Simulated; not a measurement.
# WH4 (triplet): correlated methods under varied settings at a displaced geometry (v1)

What do other methods and options give for WH4 (triplet) at this geometry, and how long do they take?

Computed with an electronic-structure code, Gaussian basis. Level: the settings change from run to run.

16 further runs of the same task are left out: 5 that didn't finish, 11 set aside as unsound or not needed.

### 1 The system

The geometry is a PBE0/def2-TZVP stationary point (not a proven minimum) with its atoms shifted at random (size 0.040 Å). No spin-orbit coupling is included. Elements past krypton take def2 core potentials.

5 atoms, charge 0, spin multiplicity 3.

Atoms are counted from 1 here; the program's logs count them from 0.

Bond lengths: W1–H2 1.688 Å, W1–H3 1.621 Å, W1–H4 1.740 Å, W1–H5 1.697 Å. Angles: H2–W1–H3 109.8°, H2–W1–H4 111.4°, H2–W1–H5 112.9°, H3–W1–H4 108.0°, H3–W1–H5 108.8°, H4–W1–H5 105.8°.

### 2 CCSD on UHF/def2-SVP

in.yaml

```yaml
crystal:
  periodic: [false, false, false]
  atoms:
    - {symbol: W, position_ang: [0.000576, -0.000021, 0.000882]}
    - {symbol: H, position_ang: [0.982446, 0.969138, 0.973430]}
    - {symbol: H, position_ang: [-0.938396, -0.938356, 0.931212]}
    - {symbol: H, position_ang: [-1.036769, 0.962831, -1.010581]}
    - {symbol: H, position_ang: [0.887645, -0.989787, -1.054871]}
basis:
  gaussian: {orbitals: def2-SVP}
magnetization: {spin_polarized: true, initial_magnetization: 2}
hamiltonian: {pseudopotentials: {relativity: scalar}}
correlation: {method: ccsd, electrons: outside_noble_gas}
scf: {lower_state_search: off}
```

Started as:

```bash
dft run in.yaml --threads 1 --pin off --events-out ev --progress --plain --max-ram 2393MiB
```

Output (excerpt; [...] marks lines left out):

```text
Functional definition: HF
  name "HF"
  cite "Fock, Z. Phys. 61, 126 (1930) doi:10.1007/BF01340294"
  parent pbe
[...]
531 factors; integrals over basis functions are off by at most 7.4e-4 eV
[...]
mean field -1866.74473548 eV, -68.6016037040 hartree, gradient 8.0e-6 eV, S^2 2.053336; 0 other end points of the search recorded, 0 dependent functions left out
4 core orbitals not correlated: weight in the atoms' cores, before any rotation towards them, 0.999 or more for the frozen orbitals, at most 0.001 for the correlated occupied ones
reference -1866.74473548 eV, -68.6016037040 hartree; 6, 4 occupied and 42, 44 virtual orbitals, 531 factors
second order -4.42185734 eV of doubles, -0.00000000 eV of singles
cycle   1  -4.92375768 eV  change   -5.0e-1 eV  update   9.1e-2
[...]
cycle  12  -5.30585555 eV  change   -3.2e-6 eV  update   5.1e-6
Total energy: -1872.05059104 eV, -68.7965902991 hartree
Relativity: scalar
Checks for a lower state left out: stability, starts, cluster_reference, orbital_swaps, neighbouring_geometries, increment
```

Run time: 1.5 s. Hardware: 1 thread of Intel Xeon Platinum 8259CL at 2.50GHz, shared host.

From the report: ⟨S²⟩ of the determinant 2.053 (pure triplet: 2.00); correlation -5.3059 eV; T1 0.034; largest double amplitude 0.03.

### 3 BCCD(T) on ROHF/def2-SVP

in.yaml: that of step 2 with these lines changed.

```diff
@@ -10,5 +10,3 @@
   gaussian: {orbitals: def2-SVP}
-magnetization: {spin_polarized: true, initial_magnetization: 2}
-hamiltonian: {pseudopotentials: {relativity: scalar}}
-correlation: {method: ccsd, electrons: outside_noble_gas}
-scf: {lower_state_search: off}
+magnetization: {spin_polarized: false, initial_magnetization: 2}
+correlation: {method: bccd_t, electrons: outside_noble_gas}
```

Launched as before.

Output (excerpt; [...] marks lines left out):

```text
Functional definition: HF
  name "HF"
  cite "Fock, Z. Phys. 61, 126 (1930) doi:10.1007/BF01340294"
  parent pbe
[...]
531 factors; integrals over basis functions are off by at most 7.4e-4 eV
[...]
mean field -1866.55529892 eV, -68.5946420387 hartree, gradient 3.4e-6 eV, S^2 2.000000; 1 other end points of the search recorded, 0 dependent functions left out
determinant -1866.55529892 eV, -68.5946420387 hartree, with singles and doubles -1871.98066743 eV, -68.7940206538 hartree
determinant -1864.42513392 eV, -68.5163599190 hartree, with singles and doubles -1869.84270771 eV, -68.7154520836 hartree
4 core orbitals not correlated: weight in the atoms' cores, before any rotation towards them, 0.999 or more for the frozen orbitals, at most 0.001 for the correlated occupied ones
reference -1866.55529892 eV, -68.5946420387 hartree; 6, 4 occupied and 42, 44 virtual orbitals, 531 factors
second order -4.50566109 eV of doubles, -0.02584266 eV of singles
cycle   1  -5.40900520 eV  change    1.6e-2 eV  update   1.8e-2
[...]
cycle  10  -5.40335334 eV  change    4.4e-6 eV  update   6.1e-6
perturbative correction -0.17470755 eV, -0.0064203842 hartree
Total energy: -1872.13335982 eV, -68.7996319957 hartree
```

Run time: 4 s. Hardware: 1 thread of Intel Xeon Platinum 8259CL at 2.50GHz, shared host.

From the report: correlation -5.5781 eV; largest double amplitude 0.03.

### 4 CCSD on UHF/def2-SVP

in.yaml: that of step 3 with these lines changed.

```diff
@@ -10,3 +10,4 @@
   gaussian: {orbitals: def2-SVP}
-magnetization: {spin_polarized: false, initial_magnetization: 2}
-correlation: {method: bccd_t, electrons: outside_noble_gas}
+magnetization: {spin_polarized: true, initial_magnetization: 2}
+correlation: {method: ccsd, electrons: valence}
+scf: {lower_state_search: full}
```

Same command.

Output (excerpt; [...] marks lines left out):

```text
Functional definition: HF
  name "HF"
  cite "Fock, Z. Phys. 61, 126 (1930) doi:10.1007/BF01340294"
  parent pbe
[...]
531 factors; integrals over basis functions are off by at most 7.4e-4 eV
[...]
mean field -1866.74382881 eV, -68.6015703842 hartree, gradient 7.9e-6 eV, S^2 2.053333; 6 other end points of the search recorded, 0 dependent functions left out
reference -1866.74382881 eV, -68.6015703842 hartree; 10, 8 occupied and 42, 44 virtual orbitals, 531 factors
second order -8.02442339 eV of doubles, -0.00000000 eV of singles
cycle   1  -8.24284807 eV  change   -2.2e-1 eV  update   1.0e-1
[...]
cycle  11  -8.68618058 eV  change   -4.4e-6 eV  update   1.9e-5
Total energy: -1875.43000938 eV, -68.9207816327 hartree
```

Run time: 6 s. Hardware: 1 thread of Intel Xeon Platinum 8259CL at 2.50GHz, shared host.

From the report: ⟨S²⟩ of the determinant 2.053 (pure triplet: 2.00); correlation -8.6862 eV; T1 0.027; largest double amplitude 0.03.

### 5 CCSD/def2-SVP

in.yaml: that of step 4 with these lines changed.

```diff
@@ -9,5 +9,5 @@
 basis:
-  gaussian: {orbitals: def2-SVP}
+  gaussian: {orbitals: def2-SVP, fitting: {mean_field: def2-universal-jkfit}}
 magnetization: {spin_polarized: true, initial_magnetization: 2}
-correlation: {method: ccsd, electrons: valence}
-scf: {lower_state_search: full}
+hamiltonian: {xc: {name: PBE0}}
+correlation: {method: ccsd, electrons: outside_noble_gas}
```

Launched as before.

Output (excerpt; [...] marks lines left out):

```text
Functional definition: PBE0
  name "PBE0"
  cite "Adamo & Barone, J. Chem. Phys. 110, 6158 (1999) doi:10.1063/1.478522"
  cite "Perdew, Burke & Ernzerhof, Phys. Rev. Lett. 77, 3865 (1996) doi:10.1103/PhysRevLett.77.3865"
  parent pbe
[...]
299 factors; integrals over basis functions are off by at most 3.0e-1 eV
[...]
mean field -1886.76340302 eV, -69.3372761668 hartree, gradient 8.6e-7 eV, S^2 2.021409; 0 other end points of the search recorded, 0 dependent functions left out
4 core orbitals not correlated: weight in the atoms' cores, before any rotation towards them, 0.999 or more for the frozen orbitals, at most 0.001 for the correlated occupied ones
reference -1866.18705690 eV, -68.5811093942 hartree; 6, 4 occupied and 42, 44 virtual orbitals, 299 factors
second order -5.08934266 eV of doubles, -0.36531702 eV of singles
cycle   1  -5.50804455 eV  change   -8.3e-2 eV  update   8.7e-2
[...]
cycle  11  -5.78779147 eV  change   -1.1e-6 eV  update   6.4e-6
Total energy: -1871.97484837 eV, -68.7938068076 hartree
```

Wall time 3.5 s (1 thread of Intel Xeon Platinum 8259CL at 2.50GHz, shared host).

From the report: ⟨S²⟩ of the determinant 2.021 (pure triplet: 2.00); correlation -5.7878 eV; T1 0.015; largest double amplitude 0.03. The orbitals are Kohn-Sham ones, so correlation energy and T1 don't compare with those on Hartree-Fock orbitals.

### 6 CCSD(T)/def2-SVP

in.yaml: that of step 5 with these lines changed.

```diff
@@ -9,5 +9,6 @@
 basis:
-  gaussian: {orbitals: def2-SVP, fitting: {mean_field: def2-universal-jkfit}}
-magnetization: {spin_polarized: true, initial_magnetization: 2}
-hamiltonian: {xc: {name: PBE0}}
-correlation: {method: ccsd, electrons: outside_noble_gas}
+  gaussian: {orbitals: def2-SVP}
+magnetization: {spin_polarized: false, initial_magnetization: 2}
+hamiltonian: {xc: {name: r2SCAN}}
+correlation: {method: ccsd_t, electrons: outside_noble_gas}
+output: {forces: true}
```

The command is unchanged.

Output (excerpt; [...] marks lines left out):

```text
Functional definition: r2SCAN
  name "r2SCAN"
  cite "Furness, Kaplan, Ning, Perdew & Sun, J. Phys. Chem. Lett. 11, 8208 (2020) doi:10.1021/acs.jpclett.0c02405"
  cite "Furness, Kaplan, Ning, Perdew & Sun, J. Phys. Chem. Lett. 11, 9248 (2020) doi:10.1021/acs.jpclett.0c03077"
  parent r2scan
[...]
531 factors; integrals over basis functions are off by at most 7.4e-4 eV
[...]
mean field -1888.11595216 eV, -69.3869814310 hartree, gradient 5.3e-6 eV, S^2 2.000000; 0 other end points of the search recorded, 0 dependent functions left out
4 core orbitals not correlated: weight in the atoms' cores, before any rotation towards them, 0.999 or more for the frozen orbitals, at most 0.001 for the correlated occupied ones
reference -1865.88486051 eV, -68.5700038817 hartree; 6, 4 occupied and 42, 44 virtual orbitals, 531 factors
second order -5.24274572 eV of doubles, -0.47576767 eV of singles
cycle   1  -5.71802864 eV  change   -3.2e-2 eV  update   9.1e-2
[...]
cycle  14  -6.01775116 eV  change    1.4e-7 eV  update   1.1e-6
perturbative correction -0.19263468 eV, -0.0070791938 hartree
[...]
Total energy: -1872.09524635 eV, -68.7982313515 hartree
Atom 0 at     0.000576    -0.000021     0.000882 Å, force     0.187992     1.013019    -1.415542 eV/Å
Atom 1 at     0.982446     0.969138     0.973430 Å, force     0.293930     0.238321     0.235697 eV/Å
Atom 2 at    -0.938396    -0.938356     0.931212 Å, force    -0.928592    -0.957735     0.981481 eV/Å
Atom 3 at    -1.036769     0.962831    -1.010581 Å, force     0.222258    -0.143027     0.273106 eV/Å
Atom 4 at     0.887645    -0.989787    -1.054871 Å, force     0.224412    -0.150578    -0.074742 eV/Å
Dipole moment:     0.022327    -0.015243     0.056769 e Å
```

It took 14 s on 1 thread of Intel Xeon Platinum 8259CL at 2.50GHz, shared host.

From the report: correlation -6.2104 eV; T1 0.026; largest double amplitude 0.03. The orbitals are Kohn-Sham ones, so correlation energy and T1 don't compare with those on Hartree-Fock orbitals.

### 7 CISD/def2-TZVP

in.yaml: that of step 6 with these lines changed.

```diff
@@ -9,6 +9,5 @@
 basis:
-  gaussian: {orbitals: def2-SVP}
+  gaussian: {orbitals: def2-TZVP}
 magnetization: {spin_polarized: false, initial_magnetization: 2}
-hamiltonian: {xc: {name: r2SCAN}}
-correlation: {method: ccsd_t, electrons: outside_noble_gas}
-output: {forces: true}
+correlation: {active_space: {ras: {orbitals: [4, 2, 54], electrons: 10, max_holes: 2, max_particles: 2}, fixed_orbitals: true}}
+accuracy: high
```

Same command.

Output:

```text
Functional definition: HF
  name "HF"
  cite "Fock, Z. Phys. 61, 126 (1930) doi:10.1007/BF01340294"
  parent pbe
  exchange = exact_x
  correlation = 0
1297 factors; integrals over basis functions are off by at most 3.2e-9 eV
mean field evaluation 1: about -1866.2047 eV, gradient 1.3e1 eV
mean field evaluation 2: about -1866.2111 eV, gradient 1.3e1 eV
mean field evaluation 4: about -1867.1708 eV, gradient 2.3e0 eV
mean field evaluation 8: about -1867.2006 eV, gradient 9.2e-2 eV
mean field evaluation 16: about -1863.6529 eV, gradient 2.5e0 eV
mean field -1867.20072650 eV, -68.6183610646 hartree, gradient 2.0e-8 eV, S^2 2.000000; 3 other end points of the search recorded, 0 dependent functions left out
reference -1867.20072650 eV, -68.6183610646 hartree; 10, 8 occupied and 54, 56 virtual orbitals, 1297 factors
state -1872.38684899 eV, -68.8089475508 hartree
Total energy: -1872.38684899 eV, -68.8089475508 hartree
```

Run time: 18 s. Hardware: 1 thread of Intel Xeon Platinum 8259CL at 2.50GHz, shared host; peak memory 0.27 GiB.

From the report: 415,728 determinants.

### 8 MP2 on ROHF/def2-SVP

in.yaml: that of step 7 with these lines changed.

```diff
@@ -9,5 +9,6 @@
 basis:
-  gaussian: {orbitals: def2-TZVP}
+  gaussian: {orbitals: def2-SVP}
 magnetization: {spin_polarized: false, initial_magnetization: 2}
-correlation: {active_space: {ras: {orbitals: [4, 2, 54], electrons: 10, max_holes: 2, max_particles: 2}, fixed_orbitals: true}}
+correlation: {method: mp2, electrons: outside_noble_gas}
 accuracy: high
+output: {forces: true}
```

Launched as before.

Output (excerpt; [...] marks lines left out):

```text
Functional definition: HF
  name "HF"
  cite "Fock, Z. Phys. 61, 126 (1930) doi:10.1007/BF01340294"
  parent pbe
[...]
1157 factors; integrals over basis functions are off by at most 3.2e-9 eV
[...]
mean field -1866.55531926 eV, -68.5946427861 hartree, gradient 2.9e-8 eV, S^2 2.000000; 0 other end points of the search recorded, 0 dependent functions left out
[...]
4 core orbitals not correlated: weight in the atoms' cores, before any rotation towards them, 0.999 or more for the frozen orbitals, at most 0.001 for the correlated occupied ones
reference -1866.55531926 eV, -68.5946427861 hartree; 6, 4 occupied and 42, 44 virtual orbitals, 1157 factors
second order -4.50567988 eV of doubles, -0.02584268 eV of singles
[...]
Total energy: -1871.08684182 eV, -68.7611731686 hartree
Atom 0 at     0.000576    -0.000021     0.000882 Å, force     0.162424     1.016723    -1.456645 eV/Å
Atom 1 at     0.982446     0.969138     0.973430 Å, force     0.194662     0.136448     0.136391 eV/Å
Atom 2 at    -0.938396    -0.938356     0.931212 Å, force    -0.827467    -0.859444     0.885510 eV/Å
Atom 3 at    -1.036769     0.962831    -1.010581 Å, force     0.336434    -0.247373     0.389886 eV/Å
Atom 4 at     0.887645    -0.989787    -1.054871 Å, force     0.133947    -0.046354     0.044858 eV/Å
Dipole moment:     0.022406    -0.018259     0.060911 e Å
```

Run time: 4.8 s. Hardware: 1 thread of Intel Xeon Platinum 8259CL at 2.50GHz, shared host.

### 9 The runs in one table

```csv
level,correlated,functions,energy (eV),time
CCSD on UHF/def2-SVP (relativity set),outside noble gas,52,-1872.0506,1.5 s
BCCD(T) on ROHF/def2-SVP,outside noble gas,52,-1872.1334,4 s
CCSD on UHF/def2-SVP,valence,52,-1875.4300,6 s
CCSD/def2-SVP (on PBE0 orbitals),outside noble gas,52,-1871.9748,3.5 s
CCSD(T)/def2-SVP (on r2SCAN orbitals),outside noble gas,52,-1872.0952,14 s
CISD/def2-TZVP,outside noble gas,64,-1872.3868,18 s
MP2 on ROHF/def2-SVP,outside noble gas,52,-1871.0868,4.8 s
```

### 10 Outcome

```
quantity                                         value
    runs                                             7
quickest  CCSD on UHF/def2-SVP (relativity set), 1.5 s
 slowest                          CISD/def2-TZVP, 18 s
```

What this shows: Total energies in different bases, with other cores or another treatment of relativity can't be set against each other. CISD/def2-TZVP took 11 times as long as CCSD on UHF/def2-SVP (relativity set); the jobs differ in more than the method.
